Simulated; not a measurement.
# FeN2: one candidate structure

Aim: relax FeN2 from this start, structure listed in a database for this formula (Pnnm, No. 58), and see where it ends.

Program: an electronic-structure code. Level of theory: DFT PBE, scalar-relativistic, plane waves, PAW. These are calculated values, not measurements.

## (1) The system as given

Symmetry: Pnnm, No. 58, orthorhombic system. The conventional cell has a = 3.872 Å, b = 4.629 Å, c = 2.577 Å, α = 90.00°, β = 90.00°, γ = 90.00°. Fe (site symmetry 2/m) has 6 N at 1.94 to 1.98 Å as nearest neighbours. N (site symmetry m) has 1 N at 1.33 Å as nearest neighbours.

As a file:

```xyz
6
Lattice="3.8717 0.0000 0.0000 0.0000 4.6294 0.0000 0.0000 0.0000 2.5767" Properties=species:S:1:pos:R:3 pbc="T T T"
Fe    0.0000    0.0000    1.2883
Fe    1.9359    2.3147    0.0000
N     3.3739    1.8759    1.2883
N     2.4337    4.1906    0.0000
N     0.4978    2.7535    1.2883
N     1.4380    0.4388    0.0000
```

## (2) A first look at the start

input.yaml reads:

```yaml
crystal:
  lattice:
    - [3.87171, 0.0, 0.0]
    - [0.0, 4.629448, 0.0]
    - [0.0, 0.0, 2.576684]
  atoms:
    - { symbol: Fe, position: [0.0, 0.0, 0.5], spin: 4.0 }
    - { symbol: Fe, position: [0.5, 0.5, 0.0], spin: 4.0 }
    - { symbol: "N", position: [0.871414, 0.405214, 0.5] }
    - { symbol: "N", position: [0.628586, 0.905214, 0.0] }
    - { symbol: "N", position: [0.128586, 0.594786, 0.5] }
    - { symbol: "N", position: [0.371414, 0.094786, 0.0] }
basis:
  ecutwfc: 420
kpoints:
  mp_grid: { grid: [6, 4, 8] }
hamiltonian:
  xc: pbe
scf:
  occupations: { method: gaussian, width: 0.1 }
  lower_state_search: "off"
output:
  forces: true
  stress: true
  eigenvalues: true
  populations: true
magnetization:
  spin_polarized: true
```

Command:

```
> dft run input.yaml --threads 1 --pin off --max-ram 2560MiB --backend cpu --events-out ev --progress --plain --runs-dir out
```

The log of the run, cut to the lines that bear on the results:

```text
Warning: RAYON_NUM_THREADS=1 ignored (pool sized by the plan → 1); use --threads N
[...]
Pseudopotentials: kind: paw
Pseudopotential: Fe, paw, valence charge 16, recommended cutoff 420 eV (normal), Fe.paw
Pseudopotential: N, paw, valence charge 5, recommended cutoff 420 eV (normal), N.paw
Functional definition: PBE
[...]
Crystal: 6 atoms, lattice volume = 46.184 Å³
Basis set: ecut = 420 eV, 903 PW (Γ), exchange–correlation on 54×64×36 points (8 copies of the dense FFT grid, shifted against one another)
Bands: 36, of which v1, the nominal top of the filled ones, is band 26 counted from 1 (25 counted from 0)
Symmetry: 8 space group operations
Space group: Pnnm (ITA 58), of the structure as read, at distance tolerance 3.6e-5 Å
Magnetic group: BNS 58.393 (UNI 491), of the structure as read, at distance tolerance 3.6e-5 Å
k-points: 60 of 192
[...]
Starting moments: Σ|m| = 8 μB on 2 of 6 sites
[...]
SCF iter   1: F=—  HF=-10496.646464 eV  |F-HF|=—  |Δ(HF+E_count)|=         —  Δρ=2.39e-1 (↑6.79e-2 ↓2.39e-1)  dr2=2.39e1  dr2_m=7.80e0  M=3.611 μB ∫|m|=4.135 μB  β_m=0.30  ethr=3.10e-3  ⟨swp⟩=5.7  Hψ=14519  notcnv=0
[...]
spin=Collinear: Kerker preconditioning applied to the charge; magnetization (m = ρ↑ − ρ↓) channel mixes plain (no charge-response kernel on spin).
[...]
SCF converged after 21 iterations
Magnetization: 0.2436 μB (26.1218 up, 25.8782 down)
Absolute magnetization: 0.2905 μB (∫|ρ↑−ρ↓|, with the PAW one-centre terms)
Spin contamination: 0.0062 ħ² per cell (⟨S²⟩ above its minimum at these occupations)
Per-site moments (μB) at R_I (Å): [(0.118875874342692, 0.8006026159384008), (0.11887587434269202, 0.8006026159384008), (-0.002894389026728571, 0.5474941385417952), (-0.0028943890267286378, 0.5474941385417952), (-0.0028943890267286282, 0.5474941385417952), (-0.002894389026728617, [...]
Free energy (F): -10495.849256 eV
[...]
E sigma→0 (E₀):  -10495.838721 eV
Entropy (-TS):   -0.021071 eV (-3.512 meV/atom)
Fermi energy:    14.970142 eV
[...]
--- Forces (eV/Å), atoms counted from 1 ---
  atom   1  Fe     0.00000000    -0.00000000     0.00000000
  atom   2  Fe     0.00000000     0.00000000     0.00000000
  atom   3  N     -0.00522202     0.07733339     0.00000000
  atom   4  N      0.00522202     0.07733339     0.00000000
  atom   5  N      0.00522202    -0.07733339     0.00000000
  atom   6  N     -0.00522202    -0.07733339     0.00000000
[...]
--- Stress (GPa, compression-positive) ---
       -2.960905       0.000000       0.000000
        0.000000      -2.149475       0.000000
        0.000000       0.000000      -0.752249
  P = ⅓ Tr σ = -1.9542 GPa (-19.542 kbar)
--- Band table (eV; the first three rows and the last of 120) ---
[...]
--- Löwdin populations: 6 sites ---
  site symbol       q [e]    m [muB]
     0     Fe     15.2678     0.1327
     1     Fe     15.2678     0.1327
     2      N      5.3020    -0.0054
     3      N      5.3020    -0.0054
     4      N      5.3020    -0.0054
     5      N      5.3020    -0.0054
  spilling = 0.004928 (of n_electrons = 52.000000)
```

Wall time 23 s (1 thread of Arm Neoverse V2, shared host); peak memory 0.41 GiB.

By site:

```tsv
atom	moment in the atom's sphere (μB)	Löwdin electrons
Fe1	0.12	15.27
Fe2	0.12	15.27
N3	0.00	5.30
N4	0.00	5.30
N5	0.00	5.30
N6	0.00	5.30
```

The Löwdin counts miss 0.26 of the 52 electrons, which the atomic orbitals do not span, so they are no charges.

Read-out: pressure -2.0 GPa, largest force 0.08 eV/Å, gap on this mesh none (metal). The gap decides the next run's mesh: 10×8×14 points.

## (3) The relaxation

input.yaml reads:

```yaml
crystal:
  lattice:
    - [3.87171, 0.0, 0.0]
    - [0.0, 4.629448, 0.0]
    - [0.0, 0.0, 2.576684]
  atoms:
    - { symbol: Fe, position: [0.0, 0.0, 0.5], spin: 0.13 }
    - { symbol: Fe, position: [0.5, 0.5, 0.0], spin: 0.13 }
    - { symbol: "N", position: [0.871414, 0.405214, 0.5] }
    - { symbol: "N", position: [0.628586, 0.905214, 0.0] }
    - { symbol: "N", position: [0.128586, 0.594786, 0.5] }
    - { symbol: "N", position: [0.371414, 0.094786, 0.0] }
basis:
  ecutwfc: 420
kpoints:
  mp_grid: { grid: [10, 8, 14] }
hamiltonian:
  xc: pbe
scf:
  occupations: { method: gaussian, width: 0.1 }
output:
  forces: true
  stress: true
  eigenvalues: true
  populations: true
magnetization:
  spin_polarized: true
relax:
  adjacent_minimum: "off"
  f_tol: 0.01
  max_steps: 80
  cell: { stress_tol: 0.05 }
```

Command:

```
> dft run input.yaml --threads 1 --pin off --max-ram 2560MiB --backend cpu --events-out ev --progress --plain --runs-dir out
```

The log of the run:

```text
Warning: RAYON_NUM_THREADS=1 ignored (pool sized by the plan → 1); use --threads N
Engine: dft, aarch64-unknown-linux-gnu
[... 4 set-up lines as earlier in the session ...]
  parameter kappa = 0.804
  parameter beta = 0.06672455060314922
  exchange = pbe_x(kappa = kappa, mu = beta*pi^2/3)
  correlation = pbe_c(beta = beta)
Crystal: 6 atoms, lattice volume = 46.184 Å³
Basis set: ecut = 420 eV, 903 PW (Γ), exchange–correlation on 54×64×36 points (8 copies of the dense FFT grid, shifted against one another)
Bands: 33, of which v1, the nominal top of the filled ones, is band 26 counted from 1 (25 counted from 0)
[... 2 set-up lines as earlier in the session ...]
Magnetic group: BNS 58.393 (UNI 491), of the structure as read, at distance tolerance 3.6e-5 Å
k-points: 240 of 1120
Non-local potential: Fe, projectors of the file, l = 0: 3, l = 1: 2, l = 2: 3, l = 3: 1
Non-local potential: N, projectors of the file, l = 0: 2, l = 1: 2, l = 2: 1
PAW form: soft (Blöchl's): semilocal exchange-correlation on the pseudo side does not see the compensation charge
PAW one-centre angular grid: Fe, 590 points (default); XC on 64 Gauss nodes
PAW one-centre angular grid: N, 110 points (default); XC on 64 Gauss nodes
Initial density: superposition of atomic densities (chi_scale 0.1, normalization cell, long waves kept (reshape's long-wave potential 0.00 eV rms))
Starting moments: Σ|m| = 0.26 μB on 2 of 6 sites
Initial wavefunctions: pseudopotential atomic-orbital guess
Functional: x = pbe(κ = 0.804, μ = 0.2195149727645171), c = pbe(β = 0.06672455060314922)
SCF iter   1: F=—  HF=-10493.102342 eV  |F-HF|=—  |Δ(HF+E_count)|=         —  Δρ=6.10e-2 (↑6.10e-2 ↓5.54e-2)  dr2=3.71e0  dr2_m=1.13e-2  M=0.269 μB ∫|m|=0.305 μB  β_m=0.30  ethr=3.10e-3  ⟨swp⟩=5.5  Hψ=54619  notcnv=0
Mixer restart at iter 1: flushing history
preconditioner: auto → Kerker (q_TF=auto, 2.783 Å⁻¹)  [metal: Δε(μ)=0.000 eV  Ē_g=9.679 eV  σ=0.100 eV  W_gap=0.00  n_scr=12 (ndim 8)  ℏωp=32.8 eV  f_vac=0.000  D(μ)=4.72/eV (n_scr^D=68)]
spin=Collinear: Kerker preconditioning applied to the charge; magnetization (m = ρ↑ − ρ↓) channel mixes plain (no charge-response kernel on spin).
SCF iter   2: F=—  HF=-10494.458178 eV  |F-HF|=—  |Δ(HF+E_count)|=    1.36e0  Δρ=4.45e-2 (↑4.45e-2 ↓4.10e-2)  dr2=2.18e0  dr2_m=4.83e-3  M=0.263 μB ∫|m|=0.305 μB  β_m=0.65  ethr=3.10e-3  ⟨swp⟩=2.3  Hψ=24972  notcnv=0  defer=480
SCF iter   3: F=—  HF=-10495.908897 eV  |F-HF|=—  |Δ(HF+E_count)|=    1.45e0  Δρ=1.64e-2 (↑1.44e-2 ↓1.64e-2)  dr2=6.35e-1  dr2_m=2.10e-3  M=0.221 μB ∫|m|=0.280 μB  β_m=0.65  ethr=3.10e-3  ⟨swp⟩=2.5  Hψ=26624  notcnv=0  defer=480
SCF iter   4: F=—  HF=-10495.771974 eV  |F-HF|=—  |Δ(HF+E_count)|=   1.37e-1  Δρ=1.18e-2 (↑1.18e-2 ↓1.04e-2)  dr2=1.01e-1  dr2_m=8.87e-4  M=0.219 μB ∫|m|=0.275 μB  β_m=0.68  ethr=1.22e-3  ⟨swp⟩=2.9  Hψ=30038  notcnv=0  defer=480
SCF iter   5: F=—  HF=-10495.831308 eV  |F-HF|=—  |Δ(HF+E_count)|=         —  Δρ=8.90e-3 (↑8.90e-3 ↓7.52e-3)  dr2=8.03e-2  dr2_m=2.61e-4  M=0.208 μB ∫|m|=0.256 μB  β_m=0.68  ethr=1.95e-4  ⟨swp⟩=2.0  Hψ=21618  notcnv=0  defer=480
Mixer restart at iter 5: flushing history
SCF iter   6: F=—  HF=-10495.860493 eV  |F-HF|=—  |Δ(HF+E_count)|=   2.92e-2  Δρ=5.30e-3 (↑3.60e-3 ↓5.30e-3)  dr2=2.37e-2  dr2_m=4.05e-4  M=0.193 μB ∫|m|=0.237 μB  β_m=0.56  ethr=1.54e-4  ⟨swp⟩=2.1  Hψ=30301  notcnv=0  defer=480
SCF iter   7: F=—  HF=-10495.850264 eV  |F-HF|=—  |Δ(HF+E_count)|=   1.02e-2  Δρ=1.31e-3 (↑1.31e-3 ↓1.02e-3)  dr2=1.72e-3  dr2_m=3.75e-5  M=0.201 μB ∫|m|=0.245 μB  β_m=0.74  ethr=4.55e-5  ⟨swp⟩=2.2  Hψ=28256  notcnv=0  defer=480
SCF iter   8: F=—  HF=-10495.851261 eV  |F-HF|=—  |Δ(HF+E_count)|=   9.97e-4  Δρ=6.57e-4 (↑3.26e-4 ↓6.57e-4)  dr2=2.79e-4  dr2_m=3.70e-5  M=0.197 μB ∫|m|=0.240 μB  β_m=0.84  ethr=3.32e-6  ⟨swp⟩=2.0  Hψ=23097  notcnv=0  defer=480
SCF iter   9: F=—  HF=-10495.851338 eV  |F-HF|=—  |Δ(HF+E_count)|=   7.75e-5  Δρ=5.69e-4 (↑2.47e-4 ↓5.69e-4)  dr2=2.60e-4  dr2_m=1.42e-5  M=0.195 μB ∫|m|=0.237 μB  β_m=0.92  ethr=5.36e-7  ⟨swp⟩=1.8  Hψ=19699  notcnv=0  defer=480
SCF iter  10: F=—  HF=-10495.851306 eV  |F-HF|=—  |Δ(HF+E_count)|=   3.23e-5  Δρ=1.37e-4 (↑6.00e-5 ↓1.37e-4)  dr2=6.50e-6  dr2_m=3.40e-6  M=0.194 μB ∫|m|=0.234 μB  β_m=0.87  ethr=5.00e-7  ⟨swp⟩=2.0  Hψ=18290  notcnv=0  defer=480
SCF iter  11: F=—  HF=-10495.851213 eV  |F-HF|=—  |Δ(HF+E_count)|=   9.32e-5  Δρ=5.16e-5 (↑3.67e-5 ↓5.16e-5)  dr2=3.71e-7  dr2_m=7.18e-7  M=0.193 μB ∫|m|=0.233 μB  β_m=0.93  ethr=1.25e-8  ⟨swp⟩=2.5  Hψ=25234  notcnv=0  defer=480
SCF iter  12: F=—  HF=-10495.851213 eV  |F-HF|=—  |Δ(HF+E_count)|=   3.06e-7  Δρ=2.74e-5 (↑7.56e-6 ↓2.74e-5)  dr2=2.48e-7  dr2_m=8.57e-8  M=0.193 μB ∫|m|=0.232 μB  β_m=0.97  ethr=7.13e-10  ⟨swp⟩=2.2  Hψ=24562  notcnv=0  defer=480
SCF iter  13: F=—  HF=-10495.851213 eV  |F-HF|=—  |Δ(HF+E_count)|=   5.11e-9  Δρ=5.50e-6 (↑5.50e-6 ↓4.46e-6)  dr2=4.54e-8  dr2_m=2.23e-10  M=0.192 μB ∫|m|=0.232 μB  β_m=0.98  ethr=4.77e-10  ⟨swp⟩=2.6  Hψ=27600  notcnv=0  defer=480
SCF iter  14: F=—  HF=-10495.851213 eV  |F-HF|=—  |Δ(HF+E_count)|=   2.02e-9  Δρ=1.11e-6 (↑1.11e-6 ↓5.44e-7)  dr2=5.82e-10  dr2_m=1.73e-10  M=0.192 μB ∫|m|=0.232 μB  β_m=0.99  ethr=8.74e-11  ⟨swp⟩=2.0  Hψ=18391  notcnv=0  defer=480
SCF iter  15: F=-10495.851213 eV  HF=-10495.851213 eV  |F-HF|=2.18e-11  |Δ(HF+E_count)|=  6.37e-11  Δρ=2.45e-7 (↑1.52e-7 ↓2.45e-7)  dr2=4.26e-11  dr2_m=4.01e-12  M=0.192 μB ∫|m|=0.232 μB  ethr=1.12e-12  ⟨swp⟩=7.9  Hψ=53853  notcnv=0
SCF 1 converged in 15 iterations: F = -10495.851213 eV  dr2 = 4.26e-11
relax step   1: F+E_penalty+E_count = -10495.85121315 eV  Δ(F+E_penalty+E_count) = +0.000e0 eV  max|allowed force component| = 5.191e-2 eV/Å  Δτ_max = 0.0000 Å  P = -1.992 GPa  Ω = 46.184 Å³  (15 SCF iters, dr2 threshold 1.00e-7 eV, accepted)
[... from here on, the SCF cycles and remarks between the steps are left out ...]
relax step   2: F+E_penalty+E_count = -10495.85381232 eV  Δ(F+E_penalty+E_count) = -2.599e-3 eV  max|allowed force component| = 3.022e-2 eV/Å  Δτ_max = 0.0012 Å  P = -0.911 GPa  Ω = 46.053 Å³  energy of the carried Pulay correction = +6.920e-4 eV  (10 SCF iters, dr2 threshold 6.00e-7 eV, accepted)
relax step   3: F+E_penalty+E_count = -10495.85501899 eV  Δ(F+E_penalty+E_count) = -1.207e-3 eV  max|allowed force component| = 2.526e-2 eV/Å  Δτ_max = 0.0011 Å  P = +0.007 GPa  Ω = 45.921 Å³  energy of the carried Pulay correction = +1.386e-3 eV  (10 SCF iters, dr2 threshold 6.00e-7 eV, accepted)
relax step   4: F+E_penalty+E_count = -10495.85505225 eV  Δ(F+E_penalty+E_count) = -3.326e-5 eV  max|allowed force component| = 2.985e-2 eV/Å  Δτ_max = 0.0015 Å  P = -0.076 GPa  Ω = 45.911 Å³  energy of the carried Pulay correction = +1.439e-3 eV  (9 SCF iters, dr2 threshold 5.62e-8 eV, rejected (line search))
relax step   5: F+E_penalty+E_count = -10495.85509409 eV  Δ(F+E_penalty+E_count) = -7.510e-5 eV  max|allowed force component| = 4.076e-3 eV/Å  Δτ_max = 0.0005 Å  P = -0.014 GPa  Ω = 45.914 Å³  energy of the carried Pulay correction = +1.425e-3 eV  (10 SCF iters, accepted)
relax step   6: F+E_penalty+E_count = -10495.85512463 eV  Δ(F+E_penalty+E_count) = -3.055e-5 eV  max|allowed force component| = 6.125e-4 eV/Å  Δτ_max = 0.0001 Å  P = +0.002 GPa  Ω = 45.909 Å³  energy of the carried Pulay correction = +1.453e-3 eV  (8 SCF iters, dr2 threshold 1.05e-8 eV, accepted)
relax step   7: F+E_penalty+E_count = -10495.85376838 eV  Δ(F+E_penalty+E_count) = +1.356e-3 eV  max|allowed force component| = 6.963e-4 eV/Å  Δτ_max = 0.0000 Å  P = -0.040 GPa  Ω = 45.909 Å³  stress off target by 1.25e-1 GPa  SCF on the basis re-selected at this cell (its energy is not comparable with the rows above)  (10 SCF iters)
relax step   8: F+E_penalty+E_count = -10495.85378497 eV  Δ(F+E_penalty+E_count) = -1.660e-5 eV  max|allowed force component| = 1.464e-4 eV/Å  Δτ_max = 0.0001 Å  P = -0.002 GPa  Ω = 45.905 Å³  energy of the carried Pulay correction = +1.232e-5 eV  (7 SCF iters, dr2 threshold 3.92e-8 eV, accepted)
relax step   9: F+E_penalty+E_count = -10495.85377414 eV  Δ(F+E_penalty+E_count) = +1.083e-5 eV  max|allowed force component| = 1.156e-4 eV/Å  Δτ_max = 0.0000 Å  P = -0.000 GPa  Ω = 45.905 Å³  stress off target by 2.92e-3 GPa  SCF on the basis re-selected at this cell (its energy is not comparable with the rows above)  (8 SCF iters)
basis re-selected at this cell: Δ(F+E_penalty+E_count) = +1.083e-5 eV, ΔP = +0.001 GPa vs the last step (what re-selecting the basis moved, of the pressure what is left beyond the Pulay correction that the steps carried, after the strain that the cell walked since its last selection, with what the two solves' SCF thresholds leave and, on support functions, any second-order correction that the steps lacked; it is no measure of the basis error at this ecutwfc). This SCF's stress stands 2.92e-3 GPa from its target on what of the cell is left free (relax.cell.stress_tol is 5.00e-2 GPa) and its largest allowed force component is 1.16e-4 eV/Å (relax.f_tol is 1.00e-2 eV/Å): within both
SCF converged after 8 iterations
Magnetization: 0.1804 μB (26.0902 up, 25.9098 down)
Absolute magnetization: 0.2153 μB (∫|ρ↑−ρ↓|, with the PAW one-centre terms)
Spin contamination: 0.0033 ħ² per cell (⟨S²⟩ above its minimum at these occupations)
Per-site moments (μB) at R_I (Å): [(0.0876440870044129, 0.7993886635899821), (0.08764408700441309, 0.7993886635899826), (-0.002162725433261499, 0.5470565251964631), (-0.002162725433261595, 0.547056525196463), (-0.0021627254332615277, 0.5470565251964631), (-0.0021627254332615264, 0.547056525196463)]
Free energy (F): -10495.853774 eV
Harris-Foulkes:  -10495.853774 eV  (|F-HF|=7.28e-12)
Internal energy: -10495.834838 eV  (E = F + TS)
E sigma→0 (E₀):  -10495.844306 eV
Entropy (-TS):   -0.018936 eV (-3.156 meV/atom)
Fermi energy:    15.093892 eV
--- Per-component energies (eV) ---
  E_band       = -425.617206
  E_kinetic    = 1228.258381
  E_local      = -5244.864182  (includes V_loc(G=0)·N_el)
  E_nonlocal   = 611.266797
  E_hartree    = 2124.811741
  E_xc         = -476.365617
  E_vxc        = -609.862425  (∫ρ·V_xc dr)
  E_paw        = -3233.194047  (= ΣΔE_a)
  E_vpaw       = -660.041698  (= ΣTr[D̂ρ^β])
  E_aug_tail   = 0.002300  (compensation charges beyond the density's cutoff)
  E_ewald      = -5505.750211
  E_smearing   = -0.018936  (= −TS)
  E_closure    = 0.000000  (closes the sum)
  Σ components = -10495.853774   (vs F -10495.853774, Δ=0.00e0)
--- Forces (eV/Å), atoms counted from 1 ---
  atom   1  Fe    -0.00000000     0.00000000     0.00000000
  atom   2  Fe    -0.00000000    -0.00000000     0.00000000
  atom   3  N     -0.00003516    -0.00011562     0.00000000
  atom   4  N      0.00003516    -0.00011562     0.00000000
  atom   5  N      0.00003516     0.00011562     0.00000000
  atom   6  N     -0.00003516     0.00011562     0.00000000
  max |Σ_I F_I| component: 6.94e-18 eV/Å
--- Stress (GPa, compression-positive) ---
       -0.002915       0.000000       0.000000
        0.000000       0.000268       0.000000
        0.000000       0.000000       0.001368
  P = ⅓ Tr σ = -0.0004 GPa (-0.004 kbar)
--- Band table (eV; the first three rows and the last of 480) ---
  k-point 0 ↑: bands = ["-71.8451", "-71.8420", "-38.1599", "-38.1543", "-37.9141", "-37.9066", "-37.6204", "-37.6025", "-6.1852", "-4.9706", "3.1232", "3.7540", "7.1895", "7.3257", "8.7903", "10.0455", "10.3340", "10.9231", "11.5141", "12.5662", "12.8821", "12.9050", "13.6954", "13.7656", "14.5195", "14.6765", "14.9405", "14.9709", "18.2113", "20.0069", "20.0988", "20.9564", "24.2360"]
[... 3 lines left out ...]
--- Relaxed structure (7 steps of the walk, 6 accepted, 2 SCFs on fresh bases) ---
  F+E_penalty+E_count = -10495.85377414 eV   max|allowed force component| = 1.156e-4 eV/Å   (the final SCF, on the basis selected at the relaxed cell)
  cell:  # Å, volume = 45.9053 Å³
    - [3.8562172033824815, 0.0, 0.0]
    - [0.0, 4.619356668803793, 0.0]
    - [0.0, 0.0, 2.577034071422318]
  atoms:
    - { symbol: Fe, position: [-8.750995784852685e-21, -2.622516891281993e-21, 0.5] }
    - { symbol: Fe, position: [0.5, 0.5000000000000001, 0.0] }
    - { symbol: N, position: [0.8706762475918421, 0.40539093031957296, 0.5] }
    - { symbol: N, position: [0.6293237524081581, 0.9053909303195731, 0.0] }
    - { symbol: N, position: [0.12932375240815788, 0.5946090696804273, 0.5] }
    - { symbol: N, position: [0.3706762475918422, 0.09460906968042716, 0.0] }
--- Löwdin populations: 6 sites ---
  site symbol       q [e]    m [muB]
     0     Fe     15.2705     0.0980
     1     Fe     15.2705     0.0980
     2      N      5.3007    -0.0039
     3      N      5.3007    -0.0039
     4      N      5.3007    -0.0039
     5      N      5.3007    -0.0039
  spilling = 0.004925 (of n_electrons = 52.000000)
```

Wall time 7.6 min (1 thread of Arm Neoverse V2, shared host); peak memory 0.76 GiB.

The steps of the relaxation:

```
step  E - E(step 1) (eV/cell)  largest force component (eV/Å)  pressure (GPa)  volume (Å³)
   1                   0.0000                          0.0519           -1.99        46.18
   2                  -0.0026                          0.0302           -0.91        46.05
   3                  -0.0038                          0.0253            0.01        45.92
   4                  -0.0038                          0.0299           -0.08        45.91
   5                  -0.0039                          0.0041           -0.01        45.91
   6                  -0.0039                          0.0006            0.00        45.91
   7                  -0.0026                          0.0007           -0.04        45.91
   8                  -0.0026                          0.0001            0.00        45.91
   9                  -0.0026                          0.0001            0.00        45.91
```

Step 1 is the start. Steps 7, 9 each repeat the geometry before them on a plane-wave basis chosen anew, so the energy can jump there without any move. Step 4 was tried and not accepted.

|  | before | after | change |
| --- | --- | --- | --- |
| a (Å) | 3.872 | 3.856 | -0.4 % |
| b (Å) | 4.629 | 4.619 | -0.2 % |
| c (Å) | 2.577 | 2.577 | 0.0 % |
| volume (Å³/atom) | 7.70 | 7.65 | -0.6 % |
| shortest distance (Å) | 1.327 | 1.326 | -0.1 % |
| space group (0.01 Å) | Pnnm | Pnnm | same |

The run keeps the 8 symmetry operations of the start, so it could not have lowered the symmetry.

Site by site:

```tsv
atom	moment in the atom's sphere (μB)	Löwdin electrons
Fe1	0.09	15.27
Fe2	0.09	15.27
N3	0.00	5.30
N4	0.00	5.30
N5	0.00	5.30
N6	0.00	5.30
```

The Löwdin counts miss 0.26 of the 52 electrons, which the atomic orbitals do not span, so they are no charges.

(Part 1 of 2 ends here.)
